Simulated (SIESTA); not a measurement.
**FeB2 under changes of volume**

One of the cells (8.123 Å³/atom); the others are scaled copies at fixed shape and fractional positions:

```
CELL_PARAMETERS angstrom
3.04500 0.00000 0.00000
-1.52250 2.63705 0.00000
0.00000 0.00000 3.03500
ATOMIC_POSITIONS crystal
Fe 0.00000 0.00000 0.00000
B 0.66667 0.33333 0.50000
B 0.33333 0.66667 0.50000
```

| Quantity | Value |
| --- | --- |
| Program | SIESTA 5.4.2 |
| Functional | LDA |
| Potentials or basis | PseudoDojo 0.4 standard (LDA files) |
| Basis | DZP (energy shift 0.003 Ry; two zetas on semicore shells) |
| Grid cutoff | 800 Ry |
| Energy shift | 0.003 Ry |
| k mesh | 8 × 8 × 7 |
| Occupations | fermi-dirac, width 0.05 eV |
| Spin | collinear spin, ferromagnetic start |
| Starting moments | [3.0, 0.0, 0.0] μB |

```csv
volume (Å³/atom),energy over the lowest point (meV/atom),pressure (GPa),moment (μB per cell)
7.636,0.00,-16.9,1.22
7.799,?,?,?
7.961,41.16,-23.2,1.63
8.123,65.41,-25.7,1.84
8.286,92.43,-27.5,2.06
8.448,120.72,-29.0,2.27
```

**Question.** What does the run at 7.799 Å³/atom give?

**Answer.** Energy over the lowest point 18.85 meV/atom; pressure -20.7 GPa; moment 1.39 μB per cell.

Worked out: A Birch-Murnaghan fit of order 3 (a polynomial in V^(-2/3)) to the other rows has no minimum within the range. It gives 19.14 meV/atom at 7.799 Å³/atom, against the run's 18.85, and -dE/dV = -20.3 GPa, against -20.7. A straight line through the other rows of the moment, of slope 1.3 μB per Å³/atom, gives 1.43 μB, against the run's 1.39.

Energies are extrapolated to zero smearing.

Caveats: short orbitals over semicore shells can move pressures by several GPa; the basis of atomic orbitals isn't converged, which shifts pressures, moduli and gaps; a cell with one magnetic atom can't hold antiferromagnetic order, which such compounds often take.

Run times: 5 of the runs behind this (LDA single point; inputs of 3 atoms) took 5.2 to 7 min of wall time each (median 6.4 min), on one thread of Arm Neoverse V2. Launch command of the longest: `siesta FeB2.fdf > FeB2.out 2>&1`. The hosts were shared, so the times are rough.
